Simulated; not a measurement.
# Mg2C3: structure types compared, part 3 of 4

Aim: relax 2 candidate structures of Mg2C3 by the same steps and rank them by energy.

DFT PBE, scalar-relativistic, plane waves, PAW.

**7. Quick check of gap, pressure and forces (candidate B)**

Input file input.yaml:

```yaml
crystal:
  lattice:
    - [5.291497, 0.0, 0.0]
    - [0.0, 6.44793, 0.0]
    - [0.0, 0.0, 3.742188]
  atoms:
    - { symbol: Mg, position: [0.891598, 0.208526, 0.5] }
    - { symbol: Mg, position: [0.108402, 0.791474, 0.5] }
    - { symbol: Mg, position: [0.391598, 0.291474, 0.0] }
    - { symbol: Mg, position: [0.608402, 0.708526, 0.0] }
    - { symbol: C, position: [0.706565, 0.882042, 0.5] }
    - { symbol: C, position: [0.293435, 0.117958, 0.5] }
    - { symbol: C, position: [0.206565, 0.617958, 0.0] }
    - { symbol: C, position: [0.793435, 0.382042, 0.0] }
    - { symbol: C, position: [0.0, 0.5, 0.0] }
    - { symbol: C, position: [0.5, 0.0, 0.5] }
basis:
  ecutwfc: 420
kpoints:
  mp_grid: { grid: [4, 4, 6] }
hamiltonian:
  xc: pbe
scf:
  occupations: { method: gaussian, width: 0.1 }
  lower_state_search: "off"
output:
  forces: true
  stress: true
  eigenvalues: true
```

Command:

```sh
$ dft run input.yaml --threads 1 --pin off --max-ram 2560MiB --backend cpu --events-out ev --progress --plain --runs-dir out
```

Log:

```text
Warning: RAYON_NUM_THREADS=1 ignored (pool sized by the plan → 1); use --threads N
Engine: dft, x86_64-unknown-linux-gnu
Pseudopotentials: kind: paw
Pseudopotential: Mg, paw, valence charge 10, recommended cutoff 420 eV (normal), Mg.paw
Pseudopotential: C, paw, valence charge 4, recommended cutoff 420 eV (normal), C.paw
Functional definition: PBE
  parameter kappa = 0.804
  parameter beta = 0.06672455060314922
  exchange = pbe_x(kappa = kappa, mu = beta*pi^2/3)
  correlation = pbe_c(beta = beta)
Crystal: 10 atoms, lattice volume = 127.680 Å³
Basis set: ecut = 420 eV, 2497 PW (Γ), exchange–correlation on 72×90×54 points (8 copies of the dense FFT grid, shifted against one another)
Bands: 42, of which v1, the nominal top of the filled ones, is band 32 counted from 1 (31 counted from 0)
Symmetry: 8 space group operations
Space group: Pnnm (ITA 58), of the structure as read, at distance tolerance 5.0e-5 Å
k-points: 36 of 96
Non-local potential: Mg, projectors of the file, l = 0: 3, l = 1: 2, l = 2: 1
Non-local potential: C, projectors of the file, l = 0: 2, l = 1: 2, l = 2: 1
PAW form: soft (Blöchl's): semilocal exchange-correlation on the pseudo side does not see the compensation charge
PAW one-centre angular grid: Mg, 110 points (default); XC on 64 Gauss nodes
PAW one-centre angular grid: C, 110 points (default); XC on 64 Gauss nodes
Initial density: superposition of atomic densities (neutral atoms: chi_scale 0, normalization atom), corrected by the library's trained network
Initial wavefunctions: pseudopotential atomic-orbital guess
Functional: x = pbe(κ = 0.804, μ = 0.2195149727645171), c = pbe(β = 0.06672455060314922)
SCF iter   1: F=—  HF=-9199.200744 eV  |F-HF|=—  |Δ(HF+E_count)|=         —  Δρ=3.84e-3  dr2=1.54e-2  ethr=1.77e-3  ⟨swp⟩=6.5  Hψ=6626  notcnv=0  defer=3
preconditioner: auto → Resta (q_TF=auto, 2.432 Å⁻¹)  ε∞=3.8  [insulator: Δε(μ)=1.697 eV  Ē_g=11.189 eV  σ=0.100 eV  W_gap=1.00  n_scr=34 (ndim 8)  ℏωp=18.6 eV  f_vac=0.012  D(μ)=0.00/eV (n_scr^D=0)  ε∞_Penn≈3.8]
SCF iter   2: F=—  HF=-9199.200576 eV  |F-HF|=—  |Δ(HF+E_count)|=   1.68e-4  Δρ=1.67e-3  dr2=2.07e-3  ethr=2.40e-5  ⟨swp⟩=2.1  Hψ=2476  notcnv=0  defer=5
SCF iter   3: F=—  HF=-9199.201599 eV  |F-HF|=—  |Δ(HF+E_count)|=   1.02e-3  Δρ=7.01e-4  dr2=5.15e-4  ethr=3.24e-6  ⟨swp⟩=1.0  Hψ=1345  notcnv=0  defer=2
automatic band count: iteration 3 solves 41 bands in place of 42: the levels show a gap, and the empty bands left out lie too high to hold charge; the band table lists the bands solved (type scf.n_extra_bands for more)
SCF iter   4: F=—  HF=-9199.201886 eV  |F-HF|=—  |Δ(HF+E_count)|=   2.87e-4  Δρ=1.29e-4  dr2=2.19e-5  ethr=8.04e-7  ⟨swp⟩=2.0  Hψ=1907  notcnv=0  defer=2
SCF iter   5: F=—  HF=-9199.201913 eV  |F-HF|=—  |Δ(HF+E_count)|=   2.70e-5  Δρ=2.72e-5  dr2=7.34e-7  ethr=3.42e-8  ⟨swp⟩=2.1  Hψ=1930  notcnv=0  defer=2
SCF iter   6: F=-9199.201914 eV  HF=-9199.201914 eV  |F-HF|=6.84e-8  |Δ(HF+E_count)|=   3.27e-7  Δρ=6.07e-6  dr2=6.30e-8  ethr=1.56e-10  ⟨swp⟩=9.2  Hψ=6864  notcnv=0
SCF 1 converged in 6 iterations: F = -9199.201914 eV  dr2 = 6.30e-8
SCF converged after 6 iterations
Free energy (F): -9199.201914 eV
Harris-Foulkes:  -9199.201914 eV  (|F-HF|=6.84e-8)
Internal energy: -9199.201914 eV  (E = F + TS)
E sigma→0 (E₀):  -9199.201914 eV
Fermi energy:    7.279734 eV
--- Per-component energies (eV) ---
  E_band       = -1385.872405
  E_kinetic    = 839.483036
  E_local      = -7119.128737  (includes V_loc(G=0)·N_el)
  E_nonlocal   = 544.498777
  E_hartree    = 2502.537404
  E_xc         = -404.980931
  E_vxc        = -507.473377  (∫ρ·V_xc dr)
  E_paw        = -1762.816113  (= ΣΔE_a)
  E_vpaw       = -148.332829  (= ΣTr[D̂ρ^β])
  E_aug_tail   = 0.000032  (compensation charges beyond the density's cutoff)
  E_ewald      = -3798.795382
  E_smearing   = -0.000000  (= −TS)
  E_closure    = -0.000000  (closes the sum)
  Σ components = -9199.201914   (vs F -9199.201914, Δ=0.00e0)
--- Forces (eV/Å), atoms counted from 1 ---
  atom   1  Mg     0.01444590    -0.00417922     0.00000000
  atom   2  Mg    -0.01444590     0.00417922     0.00000000
  atom   3  Mg     0.01444590     0.00417922     0.00000000
  atom   4  Mg    -0.01444590    -0.00417922     0.00000000
  atom   5  C     -0.03908796     0.02062041     0.00000000
  atom   6  C      0.03908796    -0.02062041     0.00000000
  atom   7  C     -0.03908796    -0.02062041     0.00000000
  atom   8  C      0.03908796     0.02062041     0.00000000
  atom   9  C      0.00000000     0.00000000     0.00000000
  atom  10  C     -0.00000000     0.00000000     0.00000000
  max |Σ_I F_I| component: 6.94e-18 eV/Å
--- Stress (GPa, compression-positive) ---
       -0.178547       0.000000       0.000000
        0.000000      -0.150346       0.000000
        0.000000       0.000000      -0.070356
  P = ⅓ Tr σ = -0.1331 GPa (-1.331 kbar)
--- Band table (eV; the first three rows and the last of 36) ---
  k-point 0: bands = ["-68.5397", "-68.5383", "-68.5379", "-68.5366", "-35.3310", "-35.3305", "-35.3225", "-35.3211", "-35.2944", "-35.2829", "-35.2823", "-35.2797", "-35.2748", "-35.2732", "-35.2724", "-35.2652", "-9.1639", "-8.7685", "-5.5939", "-5.5564", "0.1768", "0.2506", "0.8443", "1.2720", "2.0461", "2.6384", "3.2447", "3.2595", "3.4323", "5.5683", "6.2239", "6.4496", "9.7720", "9.8873", "10.1374", "10.9829", "11.2634", "11.4505", "12.3003", "12.8446", "12.8876"]
  k-point 1: bands = ["-68.5396", "-68.5384", "-68.5378", "-68.5367", "-35.3303", "-35.3298", "-35.3230", "-35.3216", "-35.2936", "-35.2837", "-35.2826", "-35.2800", "-35.2761", "-35.2744", "-35.2719", "-35.2657", "-9.0918", "-8.7450", "-5.5512", "-5.5194", "0.2269", "0.3262", "0.8714", "1.3540", "1.6578", "2.3642", "3.1510", "3.2031", "3.6345", "5.5334", "5.7643", "6.0031", "9.3798", "9.9228", "10.3568", "10.8806", "11.1895", "11.4115", "12.9289", "13.3374", "13.4761"]
  k-point 2: bands = ["-68.5393", "-68.5386", "-68.5375", "-68.5369", "-35.3285", "-35.3278", "-35.3243", "-35.3231", "-35.2915", "-35.2858", "-35.2828", "-35.2804", "-35.2791", "-35.2772", "-35.2706", "-35.2670", "-8.9221", "-8.7163", "-5.4623", "-5.4447", "0.1215", "0.5130", "0.7392", "1.4829", "1.5040", "1.9835", "2.8789", "3.0542", "4.1333", "5.0817", "5.2419", "5.2908", "8.4453", "8.6813", "10.7345", "11.2329", "12.3557", "12.5295", "12.8081", "13.0550", "13.6056"]
  k-point 35: bands = ["-68.5389", "-68.5389", "-68.5372", "-68.5372", "-35.3265", "-35.3265", "-35.3260", "-35.3260", "-35.2916", "-35.2916", "-35.2804", "-35.2804", "-35.2783", "-35.2783", "-35.2676", "-35.2676", "-8.7201", "-8.7201", "-5.5254", "-5.5254", "0.4227", "0.4227", "0.8228", "0.8228", "2.2107", "2.2107", "2.2330", "2.2330", "4.6065", "4.6065", "5.9134", "5.9134", "9.0408", "9.0408", "9.1818", "9.1818", "11.4219", "11.4219", "13.5231", "13.5231", "14.2260"]
```

Wall time 7.3 s (1 thread of Intel Xeon Platinum 8375C at 2.90GHz (Ice Lake), shared host); peak memory 0.47 GiB.

From the probe: pressure -0.1 GPa, largest force 0.04 eV/Å, gap on this mesh 1.66 eV. The gap decides the next run's mesh: 6×4×8 points and a smearing of 0.02 eV.

[end of part 3 of 4]
